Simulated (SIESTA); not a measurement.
Crystal: TaF3.

```
CELL_PARAMETERS angstrom
3.90120 0.00000 0.00000
0.00000 3.90120 0.00000
0.00000 0.00000 3.90120
ATOMIC_POSITIONS crystal
Ta 0.00000 0.00000 0.00000
F 0.00000 0.00000 0.50000
F 0.00000 0.50000 0.00000
F 0.50000 0.00000 0.00000
```

- Program: SIESTA 5.4.2
- Task: single point
- Functional: PBE
- Potentials or basis: PseudoDojo 0.4 standard (PBE files)
- Basis: DZP (energy shift 0.003 Ry; two zetas on semicore shells)
- Grid cutoff: 800 Ry
- Energy shift: 0.003 Ry
- k mesh: 7 × 7 × 7
- Occupations: fermi-dirac, width 0.05 eV
- Spin: no spin polarisation

On this cell: pressure 29.2 GPa; largest force zero by symmetry; band gap on the k mesh none (metal or under the smearing width).

The same run follows on a disturbed copy (atoms moved at random, drawn with an rms of 0.05 Å):

```
Ta F
1.0
     3.90120    0.00000    0.00000
     0.00000    3.90120    0.00000
     0.00000    0.00000    3.90120
Ta F
1 3
Direct
  0.98840 0.99287 0.99852
  0.99815 0.98916 0.50636
  0.99607 0.50675 0.00910
  0.49141 0.98483 0.00771
```

Question: What changes?

Answer: The energy (extrapolated to zero smearing) moves by +22.0 meV/atom; pressure 29.7 GPa; largest force 2.493 eV/Å; band gap on the k mesh none (metal or under the smearing width).

Forces on the atoms (eV/Å):
```
Ta   0.604  2.006  1.352
F   -0.095  0.069 -1.175
F   -0.077 -2.182 -0.093
F   -0.429  0.104 -0.087
```

Stress tensor (GPa, compression positive):
```
29.20 -0.07 -0.20
-0.07 30.31 -0.15
-0.20 -0.15 29.50
```

Caveats: short orbitals over semicore shells can move pressures by several GPa; the basis of atomic orbitals isn't converged, which shifts pressures, moduli and gaps; the pressure on the cell as given is tens of GPa (some runs).

Timing: two timed runs behind this (PBE single point; inputs of 4 atoms) took 47 s of wall time each, on one thread of Arm Neoverse V1. Launch command of the longer: `siesta TaF3.fdf > TaF3.out 2>&1`. The hosts were shared with other jobs, which can slow a run.
